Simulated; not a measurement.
**C6H4F6MgO2: one molecule under many settings**

How do the results and run time of C6H4F6MgO2 respond when the settings are drawn wide?

Program: an electronic-structure code, Gaussian basis. Level of theory: the settings change from run to run. These are calculated values, not measurements.

**1. The molecule**

The structure was relaxed beforehand with PBE0-D4 in a triple-zeta def2 set.

SMILES `[CH3][Mg-]1[O]C(C(F)(F)F)=CC(C(F)(F)F)=[O+]1`, 19 atoms, charge 0, spin multiplicity 1.

Atoms are counted from 1 here; the program's logs count them from 0.

Bond lengths: C1–Mg2 2.069 Å, C1–H16 1.094 Å, C1–H17 1.095 Å, C1–H18 1.095 Å, Mg2–O3 1.969 Å, Mg2–O15 1.969 Å, O3–C4 1.253 Å, C4–C5 1.538 Å, C4–C9 1.393 Å, C5–F6 1.331 Å, C5–F7 1.332 Å, C5–F8 1.331 Å, C9–C10 1.393 Å, C9–H19 1.077 Å, C10–C11 1.538 Å, C10–O15 1.253 Å, C11–F12 1.331 Å, C11–F13 1.331 Å and more. Angles: Mg2–C1–H16 111.9°, Mg2–C1–H17 111.8°, Mg2–C1–H18 111.9°, H16–C1–H17 106.9°, H16–C1–H18 107.3°, H17–C1–H18 106.8°, C1–Mg2–O3 135.4°, C1–Mg2–O15 135.4°, O3–Mg2–O15 89.2°, Mg2–O3–C4 127.6°, O3–C4–C5 113.8°, O3–C4–C9 127.3°, C5–C4–C9 118.8°, C4–C5–F6 109.8°, C4–C5–F7 112.6°, C4–C5–F8 109.8°, F6–C5–F7 108.1°, F6–C5–F8 108.3° and more.

Geometry (Å):

```xyz
19
charge 0, multiplicity 1
C    -2.73009   -2.80818   -0.33557
Mg   -1.29334   -1.32865   -0.16401
O    -1.31318    0.63396   -0.01047
C    -0.32936    1.40214    0.09644
C    -0.71015    2.88879    0.19927
F    -1.48440    3.08380    1.26456
F     0.35345    3.68350    0.31055
F    -1.38907    3.25703   -0.88502
C     1.01788    1.04986    0.12986
C     1.41220   -0.28309    0.03984
C     2.91298   -0.61718    0.08136
F     3.26612   -1.24910   -1.03588
F     3.16872   -1.41758    1.11403
F     3.67626    0.46833    0.20109
O     0.67298   -1.28791   -0.07538
H    -3.64635   -2.43502   -0.80369
H    -3.01431   -3.21331    0.64121
H    -2.37786   -3.65131   -0.93814
H     1.76572    1.81952    0.22635
```

**2. PBE-QIDH/6-31G***

This run has charge +1, multiplicity 2, density fitting with def2-universal-jkfit, a grid of angular degree 23, high accuracy.

The input, in.yaml:

```yaml
crystal:
  periodic: [false, false, false]
  atoms:
    - {symbol: C, position_ang: [-2.730089, -2.808177, -0.335570]}
    - {symbol: Mg, position_ang: [-1.293342, -1.328649, -0.164008]}
    - {symbol: O, position_ang: [-1.313178, 0.633957, -0.010472]}
    - {symbol: C, position_ang: [-0.329358, 1.402140, 0.096437]}
    - {symbol: C, position_ang: [-0.710149, 2.888788, 0.199272]}
    - {symbol: F, position_ang: [-1.484401, 3.083798, 1.264561]}
    - {symbol: F, position_ang: [0.353450, 3.683503, 0.310550]}
    - {symbol: F, position_ang: [-1.389071, 3.257030, -0.885017]}
    - {symbol: C, position_ang: [1.017877, 1.049859, 0.129858]}
    - {symbol: C, position_ang: [1.412205, -0.283090, 0.039835]}
    - {symbol: C, position_ang: [2.912980, -0.617182, 0.081356]}
    - {symbol: F, position_ang: [3.266118, -1.249097, -1.035885]}
    - {symbol: F, position_ang: [3.168719, -1.417579, 1.114028]}
    - {symbol: F, position_ang: [3.676259, 0.468328, 0.201092]}
    - {symbol: O, position_ang: [0.672983, -1.287905, -0.075383]}
    - {symbol: H, position_ang: [-3.646351, -2.435024, -0.803687]}
    - {symbol: H, position_ang: [-3.014308, -3.213311, 0.641215]}
    - {symbol: H, position_ang: [-2.377863, -3.651312, -0.938135]}
    - {symbol: H, position_ang: [1.765717, 1.819523, 0.226354]}
basis:
  gaussian: {orbitals: "6-31G*", fitting: {mean_field: def2-universal-jkfit}, final_grid: {core_spheres: 8, valence_spheres: 7, degree: 23}}
total_charge: 1
magnetization: {spin_polarized: true, initial_magnetization: 1}
hamiltonian: {xc: {name: PBE-QIDH}}
accuracy: high
```

Run with:

```console
$ dft run in.yaml --threads 11 --pin off --events-out ev --progress --plain --max-ram 174080MiB --backend cpu
```

Standard output:

```text
Functional definition: PBE-QIDH
  name "PBE-QIDH"
  cite "Brémond, Sancho-García, Pérez-Jiménez & Adamo, J. Chem. Phys. 141, 031101 (2014) doi:10.1063/1.4890314"
  cite "Perdew, Burke & Ernzerhof, Phys. Rev. Lett. 77, 3865 (1996) doi:10.1103/PhysRevLett.77.3865"
  parameter a = 3^(-1/3)
  parameter c = 1/3
  exchange = (1 - a)*pbe_x + a*exact_x
  correlation = (1 - c)*pbe_c + c*(mp2_os + mp2_ss)
1250 factors; integrals over basis functions are off by at most 5.9e-2 eV
mean field evaluation 1: about -32044.0211 eV, gradient 5.5e1 eV
mean field evaluation 2: about -32044.0202 eV, gradient 5.5e1 eV
mean field evaluation 4: about -32054.2868 eV, gradient 5.4e0 eV
mean field evaluation 8: about -32054.4329 eV, gradient 2.0e-1 eV
mean field evaluation 16: about -32054.4335 eV, gradient 6.0e-4 eV
mean field evaluation 32: about -32054.4335 eV, gradient 5.8e-8 eV
mean field -32054.43352442 eV, -1177.9787047470 hartree, gradient 2.0e-8 eV, S^2 0.753450; 2 other end points of the search recorded, 0 dependent functions left out
15 core orbitals not correlated: weight in the atoms' cores, before any rotation towards them, 1.000 or more for the frozen orbitals, at most 0.000 for the correlated occupied ones
reference -32054.43352632 eV, -1177.9787048169 hartree; 46, 45 occupied and 176, 177 virtual orbitals, 1250 factors
second order -65.72044512 eV of doubles, -0.00000000 eV of singles
Total energy: -32076.34034136 eV, -1178.7837654207 hartree
```

Run time: 8.5 s. Hardware: 11 threads of AMD EPYC 7R13, shared host; peak memory 1.5 GiB.

⟨S²⟩ 0.753.

**3. B2GP-PLYP/cc-pVTZ-DK**

Set apart from the defaults: charge +1, multiplicity 2, atoms shaken by 0.08 Å, relativity set to scalar, high accuracy.

The input, in.yaml:

```yaml
crystal:
  periodic: [false, false, false]
  atoms:
    - {symbol: C, position_ang: [-2.798755, -2.826200, -0.407044]}
    - {symbol: Mg, position_ang: [-1.425956, -1.297389, -0.230806]}
    - {symbol: O, position_ang: [-1.336860, 0.551681, -0.064576]}
    - {symbol: C, position_ang: [-0.370734, 1.490855, 0.133594]}
    - {symbol: C, position_ang: [-0.688613, 3.006278, 0.280715]}
    - {symbol: F, position_ang: [-1.620924, 3.132948, 1.243280]}
    - {symbol: F, position_ang: [0.244155, 3.735467, 0.400039]}
    - {symbol: F, position_ang: [-1.344310, 3.112252, -0.882909]}
    - {symbol: C, position_ang: [0.918116, 1.041822, 0.152341]}
    - {symbol: C, position_ang: [1.372454, -0.267160, -0.036851]}
    - {symbol: C, position_ang: [2.956748, -0.497689, 0.065065]}
    - {symbol: F, position_ang: [3.330274, -1.243631, -1.004276]}
    - {symbol: F, position_ang: [3.292521, -1.360299, 1.025711]}
    - {symbol: F, position_ang: [3.672071, 0.556989, 0.267647]}
    - {symbol: O, position_ang: [0.761899, -1.202880, -0.125175]}
    - {symbol: H, position_ang: [-3.771208, -2.392081, -0.806180]}
    - {symbol: H, position_ang: [-2.995600, -3.287247, 0.608813]}
    - {symbol: H, position_ang: [-2.409162, -3.636819, -1.015329]}
    - {symbol: H, position_ang: [1.709061, 1.847505, 0.192671]}
basis:
  gaussian: {orbitals: cc-pVTZ-DK}
total_charge: 1
magnetization: {spin_polarized: true, initial_magnetization: 1}
hamiltonian: {xc: {name: B2GP-PLYP}, pseudopotentials: {relativity: scalar}}
accuracy: high
```

Run with:

```console
$ dft run in.yaml --threads 11 --pin off --events-out ev --progress --plain --max-ram 174080MiB --backend cuda --devices 0, --max-vram 75GiB
```

Standard output, shortened:

```text
Functional definition: B2GP-PLYP
  name "B2GP-PLYP"
  cite "Karton, Tarnopolsky, Lamère, Schatz & Martin, J. Phys. Chem. A 112, 12868 (2008) doi:10.1021/jp801805p"
  cite "Becke, Phys. Rev. A 38, 3098 (1988) doi:10.1103/PhysRevA.38.3098"
  cite "Lee, Yang & Parr, Phys. Rev. B 37, 785 (1988) doi:10.1103/PhysRevB.37.785"
[...]
9319 factors; integrals over basis functions are off by at most 6.8e-8 eV
[...]
mean field -32098.33939281 eV, -1179.5922156501 hartree, gradient 7.8e-8 eV, S^2 0.754028; 3 other end points of the search recorded, 0 dependent functions left out
15 core orbitals not correlated: weight in the atoms' cores, before any rotation towards them, 1.000 or more for the frozen orbitals, at most 0.000 for the correlated occupied ones
reference -32098.33942107 eV, -1179.5922166884 hartree; 46, 45 occupied and 449, 450 virtual orbitals, 9319 factors
second order -90.25139996 eV of doubles, -0.00000000 eV of singles
Total energy: -32130.82992505 eV, -1180.7862206870 hartree
Relativity: scalar
```

Wall time 16 s (1 × H100 with 11 threads of AMD EPYC 7R13, shared host); peak host memory 7.8 GiB.

⟨S²⟩ 0.754.

**4. B2GP-PLYP/cc-pVTZ-DK**

Set apart from the defaults: charge -1, multiplicity 2, atoms shaken by 0.08 Å, the search for lower states set to light.

The input, in.yaml:

```yaml
crystal:
  periodic: [false, false, false]
  atoms:
    - {symbol: C, position_ang: [-2.662624, -2.846731, -0.307031]}
    - {symbol: Mg, position_ang: [-1.327050, -1.338141, -0.323421]}
    - {symbol: O, position_ang: [-1.291780, 0.621675, 0.046818]}
    - {symbol: C, position_ang: [-0.304659, 1.296097, 0.195199]}
    - {symbol: C, position_ang: [-0.490883, 2.968476, 0.213129]}
    - {symbol: F, position_ang: [-1.413089, 3.000410, 1.200784]}
    - {symbol: F, position_ang: [0.264981, 3.664737, 0.312092]}
    - {symbol: F, position_ang: [-1.342194, 3.355183, -0.905869]}
    - {symbol: C, position_ang: [0.954465, 0.952991, 0.102535]}
    - {symbol: C, position_ang: [1.513808, -0.294194, -0.010411]}
    - {symbol: C, position_ang: [2.887211, -0.558702, 0.044503]}
    - {symbol: F, position_ang: [3.252028, -1.185257, -1.075882]}
    - {symbol: F, position_ang: [3.179523, -1.443031, 1.105960]}
    - {symbol: F, position_ang: [3.711771, 0.399883, 0.374720]}
    - {symbol: O, position_ang: [0.689400, -1.401934, -0.083447]}
    - {symbol: H, position_ang: [-3.739175, -2.430199, -0.777494]}
    - {symbol: H, position_ang: [-3.087732, -3.350533, 0.695875]}
    - {symbol: H, position_ang: [-2.399211, -3.542155, -1.076291]}
    - {symbol: H, position_ang: [1.759598, 1.748061, 0.177856]}
basis:
  gaussian: {orbitals: cc-pVTZ-DK}
total_charge: -1
magnetization: {spin_polarized: true, initial_magnetization: 1}
hamiltonian: {xc: {name: B2GP-PLYP}}
scf: {lower_state_search: light}
```

Same command.

Standard output, shortened:

```text
Functional definition: B2GP-PLYP
  name "B2GP-PLYP"
  cite "Karton, Tarnopolsky, Lamère, Schatz & Martin, J. Phys. Chem. A 112, 12868 (2008) doi:10.1021/jp801805p"
  cite "Becke, Phys. Rev. A 38, 3098 (1988) doi:10.1103/PhysRevA.38.3098"
  cite "Lee, Yang & Parr, Phys. Rev. B 37, 785 (1988) doi:10.1103/PhysRevB.37.785"
[...]
3099 factors; integrals over basis functions are off by at most 1.2e-3 eV
[...]
mean field -32104.95120311 eV, -1179.8351951969 hartree, gradient 8.3e-6 eV, S^2 0.805193; 0 other end points of the search recorded, 0 dependent functions left out
15 core orbitals not correlated: weight in the atoms' cores, before any rotation towards them, 1.000 or more for the frozen orbitals, at most 0.000 for the correlated occupied ones
reference -32104.95138004 eV, -1179.8352016990 hartree; 47, 46 occupied and 448, 449 virtual orbitals, 3099 factors
second order -92.20132070 eV of doubles, -0.00000000 eV of singles
Total energy: -32138.14385549 eV, -1181.0550026731 hartree
Relativity: scalar
```

It took 5.5 s on 1 × H100 with 11 threads of AMD EPYC 7R13, shared host; peak host memory 2.7 GiB.

⟨S²⟩ 0.805.

**5. PBE0-DH/cc-pVTZ-DK**

This run has charge +1, multiplicity 2.

The input, in.yaml:

```yaml
crystal:
  periodic: [false, false, false]
  atoms:
    - {symbol: C, position_ang: [-2.730089, -2.808177, -0.335570]}
    - {symbol: Mg, position_ang: [-1.293342, -1.328649, -0.164008]}
    - {symbol: O, position_ang: [-1.313178, 0.633957, -0.010472]}
    - {symbol: C, position_ang: [-0.329358, 1.402140, 0.096437]}
    - {symbol: C, position_ang: [-0.710149, 2.888788, 0.199272]}
    - {symbol: F, position_ang: [-1.484401, 3.083798, 1.264561]}
    - {symbol: F, position_ang: [0.353450, 3.683503, 0.310550]}
    - {symbol: F, position_ang: [-1.389071, 3.257030, -0.885017]}
    - {symbol: C, position_ang: [1.017877, 1.049859, 0.129858]}
    - {symbol: C, position_ang: [1.412205, -0.283090, 0.039835]}
    - {symbol: C, position_ang: [2.912980, -0.617182, 0.081356]}
    - {symbol: F, position_ang: [3.266118, -1.249097, -1.035885]}
    - {symbol: F, position_ang: [3.168719, -1.417579, 1.114028]}
    - {symbol: F, position_ang: [3.676259, 0.468328, 0.201092]}
    - {symbol: O, position_ang: [0.672983, -1.287905, -0.075383]}
    - {symbol: H, position_ang: [-3.646351, -2.435024, -0.803687]}
    - {symbol: H, position_ang: [-3.014308, -3.213311, 0.641215]}
    - {symbol: H, position_ang: [-2.377863, -3.651312, -0.938135]}
    - {symbol: H, position_ang: [1.765717, 1.819523, 0.226354]}
basis:
  gaussian: {orbitals: cc-pVTZ-DK}
total_charge: 1
magnetization: {spin_polarized: true, initial_magnetization: 1}
hamiltonian: {xc: {name: PBE0-DH}}
output: {forces: true}
```

Launched as before.

Standard output, shortened:

```text
Functional definition: PBE0-DH
  name "PBE0-DH"
  cite "Brémond & Adamo, J. Chem. Phys. 135, 024106 (2011) doi:10.1063/1.3604569"
  cite "Perdew, Burke & Ernzerhof, Phys. Rev. Lett. 77, 3865 (1996) doi:10.1103/PhysRevLett.77.3865"
[...]
3105 factors; integrals over basis functions are off by at most 1.1e-3 eV
[...]
mean field -32115.12895353 eV, -1180.2092206262 hartree, gradient 8.5e-6 eV, S^2 0.753657; 3 other end points of the search recorded, 0 dependent functions left out
15 core orbitals not correlated: weight in the atoms' cores, before any rotation towards them, 1.000 or more for the frozen orbitals, at most 0.000 for the correlated occupied ones
reference -32115.12898666 eV, -1180.2092218436 hartree; 46, 45 occupied and 449, 450 virtual orbitals, 3105 factors
second order -95.94971616 eV of doubles, -0.00000000 eV of singles
[...]
Atom 9 at     1.412205    -0.283090     0.039835 Å, force     0.421731     0.732826     0.077724 eV/Å
Atom 10 at     2.912980    -0.617182     0.081356 Å, force     0.884532    -0.110308     0.031849 eV/Å
Atom 11 at     3.266118    -1.249097    -1.035885 Å, force    -0.312513     0.256377     0.426914 eV/Å
Atom 12 at     3.168719    -1.417579     1.114028 Å, force    -0.274492     0.320660    -0.407779 eV/Å
Atom 13 at     3.676259     0.468328     0.201092 Å, force    -0.564507    -0.474217    -0.063207 eV/Å
Atom 14 at     0.672983    -1.287905    -0.075383 Å, force    -1.157934    -0.777205    -0.111931 eV/Å
Atom 15 at    -3.646351    -2.435024    -0.803687 Å, force     0.538479     1.085112    -0.086302 eV/Å
Atom 16 at    -3.014308    -3.213311     0.641215 Å, force     0.791079     0.770829     0.492316 eV/Å
Atom 17 at    -2.377863    -3.651312    -0.938135 Å, force     1.047913     0.596149    -0.140056 eV/Å
Atom 18 at     1.765717     1.819523     0.226354 Å, force    -0.092009    -0.094927    -0.012558 eV/Å
Dipole moment:    -2.322367    -2.390557    -0.290374 e Å
```

It took 14 s on 1 × H100 with 11 threads of AMD EPYC 7R13, shared host; peak host memory 5.3 GiB.

Largest force 5.032 eV/Å, ⟨S²⟩ 0.754.

**6. r2SCANh/6-31G***

Set apart from the defaults: multiplicity 3, restricted open-shell orbitals, a point charge of 0.50 e beside it, D3(BJ) dispersion.

in.yaml, as its differences from that of step 5:

```diff
@@ -23,6 +23,4 @@
 basis:
-  gaussian: {orbitals: cc-pVTZ-DK}
-total_charge: 1
-magnetization: {spin_polarized: true, initial_magnetization: 1}
-hamiltonian: {xc: {name: PBE0-DH}}
-output: {forces: true}
+  gaussian: {orbitals: "6-31G*", point_charges: [{charge: 0.50, position_ang: [6.718, -0.897, 0.486]}]}
+magnetization: {spin_polarized: false, initial_magnetization: 2}
+hamiltonian: {xc: {name: r2SCANh}, dispersion: d3bj}
```

Run with:

```console
$ dft run in.yaml --threads 11 --pin off --events-out ev --progress --plain --max-ram 174080MiB --backend cpu
```

Standard output, shortened:

```text
Warning: the engine holds no damping parameters fitted to this dispersion correction and functional, so the run takes those fitted to r2scanh beside the three-body term, which d3bj leaves out (hamiltonian.dispersion, under Limitations)
Functional definition: r2SCANh
  name "r2SCANh"
  cite "Bursch, Neugebauer, Ehlert & Grimme, J. Chem. Phys. 156, 134105 (2022) doi:10.1063/5.0086040"
  cite "Furness, Kaplan, Ning, Perdew & Sun, J. Phys. Chem. Lett. 11, 8208 (2020) doi:10.1021/acs.jpclett.0c02405"
  cite "Furness, Kaplan, Ning, Perdew & Sun, J. Phys. Chem. Lett. 11, 9248 (2020) doi:10.1021/acs.jpclett.0c03077"
  parent r2scan
[...]
2141 factors; integrals over basis functions are off by at most 1.2e-3 eV
[...]
mean field -32111.24903299 eV, -1180.0666361759 hartree, gradient 1.6e-5 eV, S^2 2.000000; 8 other end points of the search recorded, 0 dependent functions left out
reference -32111.24905262 eV, -1180.0666368976 hartree; 62, 60 occupied and 175, 177 virtual orbitals, 2141 factors
Total energy: -32111.40192761 eV, -1180.0722549499 hartree
```

Wall time 29 s (11 threads of AMD EPYC 7R13, shared host); peak memory 1.5 GiB.

**7. PBE/6-31G***

Set apart from the defaults: multiplicity 3, restricted open-shell orbitals, D3(BJ) with three-body dispersion.

in.yaml, as its differences from that of step 6:

```diff
@@ -23,4 +23,5 @@
 basis:
-  gaussian: {orbitals: "6-31G*", point_charges: [{charge: 0.50, position_ang: [6.718, -0.897, 0.486]}]}
+  gaussian: {orbitals: "6-31G*"}
 magnetization: {spin_polarized: false, initial_magnetization: 2}
-hamiltonian: {xc: {name: r2SCANh}, dispersion: d3bj}
+hamiltonian: {xc: {name: PBE}, dispersion: d3bjatm}
+output: {forces: true}
```

Launched as before.

Standard output, shortened:

```text
Functional definition: PBE
  name "PBE"
  cite "Perdew, Burke & Ernzerhof, Phys. Rev. Lett. 77, 3865 (1996) doi:10.1103/PhysRevLett.77.3865"
  parent pbe
[...]
2390 factors; their error is unknown
[...]
mean field -32094.68817255 eV, -1179.4580357803 hartree, gradient 5.0e-6 eV, S^2 2.000000; 10 other end points of the search recorded, 0 dependent functions left out
[...]
reference -32094.68822521 eV, -1179.4580377156 hartree; 62, 60 occupied and 175, 177 virtual orbitals, 2390 factors
Total energy: -32095.16336147 eV, -1179.4754986510 hartree
Atom 0 at    -2.730089    -2.808177    -0.335570 Å, force    -0.266677    -0.276605     0.046508 eV/Å
Atom 1 at    -1.293342    -1.328649    -0.164008 Å, force     0.300495     0.307963     0.063098 eV/Å
Atom 2 at    -1.313178     0.633957    -0.010472 Å, force    -2.789936    -2.311235    -0.433781 eV/Å
[...]
Atom 9 at     1.412205    -0.283090     0.039835 Å, force     3.892895     0.846738     0.320850 eV/Å
Atom 10 at     2.912980    -0.617182     0.081356 Å, force    -1.816469     0.481822     0.010588 eV/Å
Atom 11 at     3.266118    -1.249097    -1.035885 Å, force     0.503345    -0.778410    -1.114718 eV/Å
Atom 12 at     3.168719    -1.417579     1.114028 Å, force     0.418979    -0.955075     1.016320 eV/Å
Atom 13 at     3.676259     0.468328     0.201092 Å, force     0.800728     1.204016     0.119709 eV/Å
Atom 14 at     0.672983    -1.287905    -0.075383 Å, force    -2.234435    -2.851393    -0.452812 eV/Å
Atom 15 at    -3.646351    -2.435024    -0.803687 Å, force    -0.226877     0.261863    -0.153499 eV/Å
Atom 16 at    -3.014308    -3.213311     0.641215 Å, force    -0.018194    -0.055768     0.338013 eV/Å
Atom 17 at    -2.377863    -3.651312    -0.938135 Å, force     0.254828    -0.195812    -0.205742 eV/Å
Atom 18 at     1.765717     1.819523     0.226354 Å, force     0.324136     0.333337     0.042128 eV/Å
Dipole moment:    -0.164520    -0.168709    -0.038274 e Å
```

Run time: 17 s. Hardware: 11 threads of AMD EPYC 7R13, shared host; peak memory 1.5 GiB.

Largest force 3.997 eV/Å, dipole 1.15 D.

**8. SVWN5/cc-pVDZ**

Set apart from the defaults: the search for lower states set to full.

in.yaml, as its differences from that of step 7:

```diff
@@ -23,5 +23,5 @@
 basis:
-  gaussian: {orbitals: "6-31G*"}
-magnetization: {spin_polarized: false, initial_magnetization: 2}
-hamiltonian: {xc: {name: PBE}, dispersion: d3bjatm}
+  gaussian: {orbitals: cc-pVDZ}
+hamiltonian: {xc: {name: SVWN5}}
+scf: {lower_state_search: full}
 output: {forces: true}
```

The command is unchanged.

Standard output, shortened:

```text
Functional definition: SVWN5
  name "SVWN5"
  cite "Dirac, Proc. Camb. Phil. Soc. 26, 376 (1930) doi:10.1017/S0305004100016108"
  cite "Slater, Phys. Rev. 81, 385 (1951) doi:10.1103/PhysRev.81.385"
  cite "Vosko, Wilk & Nusair, Can. J. Phys. 58, 1200 (1980) doi:10.1139/p80-159"
[...]
2656 factors; their error is unknown
[...]
mean field -31916.51510497 eV, -1172.9102963168 hartree, gradient 4.9e-5 eV, S^2 0.000000; 0 other end points of the search recorded, 0 dependent functions left out
[...]
reference -31916.51515773 eV, -1172.9102982556 hartree; 61, 61 occupied and 173, 173 virtual orbitals, 2656 factors
Total energy: -31916.51515773 eV, -1172.9102982556 hartree
Atom 0 at    -2.730089    -2.808177    -0.335570 Å, force     0.464878     0.480441     0.048898 eV/Å
Atom 1 at    -1.293342    -1.328649    -0.164008 Å, force    -0.074680    -0.077017    -0.010954 eV/Å
[...]
Atom 9 at     1.412205    -0.283090     0.039835 Å, force     0.845937     0.377903     0.068374 eV/Å
Atom 10 at     2.912980    -0.617182     0.081356 Å, force    -0.381790     0.090966    -0.009615 eV/Å
Atom 11 at     3.266118    -1.249097    -1.035885 Å, force     0.000121    -0.111039    -0.137057 eV/Å
Atom 12 at     3.168719    -1.417579     1.114028 Å, force    -0.010960    -0.131838     0.117797 eV/Å
Atom 13 at     3.676259     0.468328     0.201092 Å, force     0.061659     0.277653     0.024537 eV/Å
Atom 14 at     0.672983    -1.287905    -0.075383 Å, force    -0.537672    -0.742639    -0.083214 eV/Å
Atom 15 at    -3.646351    -2.435024    -0.803687 Å, force    -0.482552     0.247756    -0.259004 eV/Å
Atom 16 at    -3.014308    -3.213311     0.641215 Å, force    -0.124909    -0.192472     0.556246 eV/Å
Atom 17 at    -2.377863    -3.651312    -0.938135 Å, force     0.235209    -0.440393    -0.334952 eV/Å
Atom 18 at     1.765717     1.819523     0.226354 Å, force     0.549368     0.565215     0.070141 eV/Å
Dipole moment:     0.106867     0.109808     0.012605 e Å
```

It took 1.4 s on 11 threads of AMD EPYC 7R13, shared host; peak memory 1.5 GiB.

Largest force 0.929 eV/Å, dipole 0.74 D.

(Part 1 of 2 ends here.)
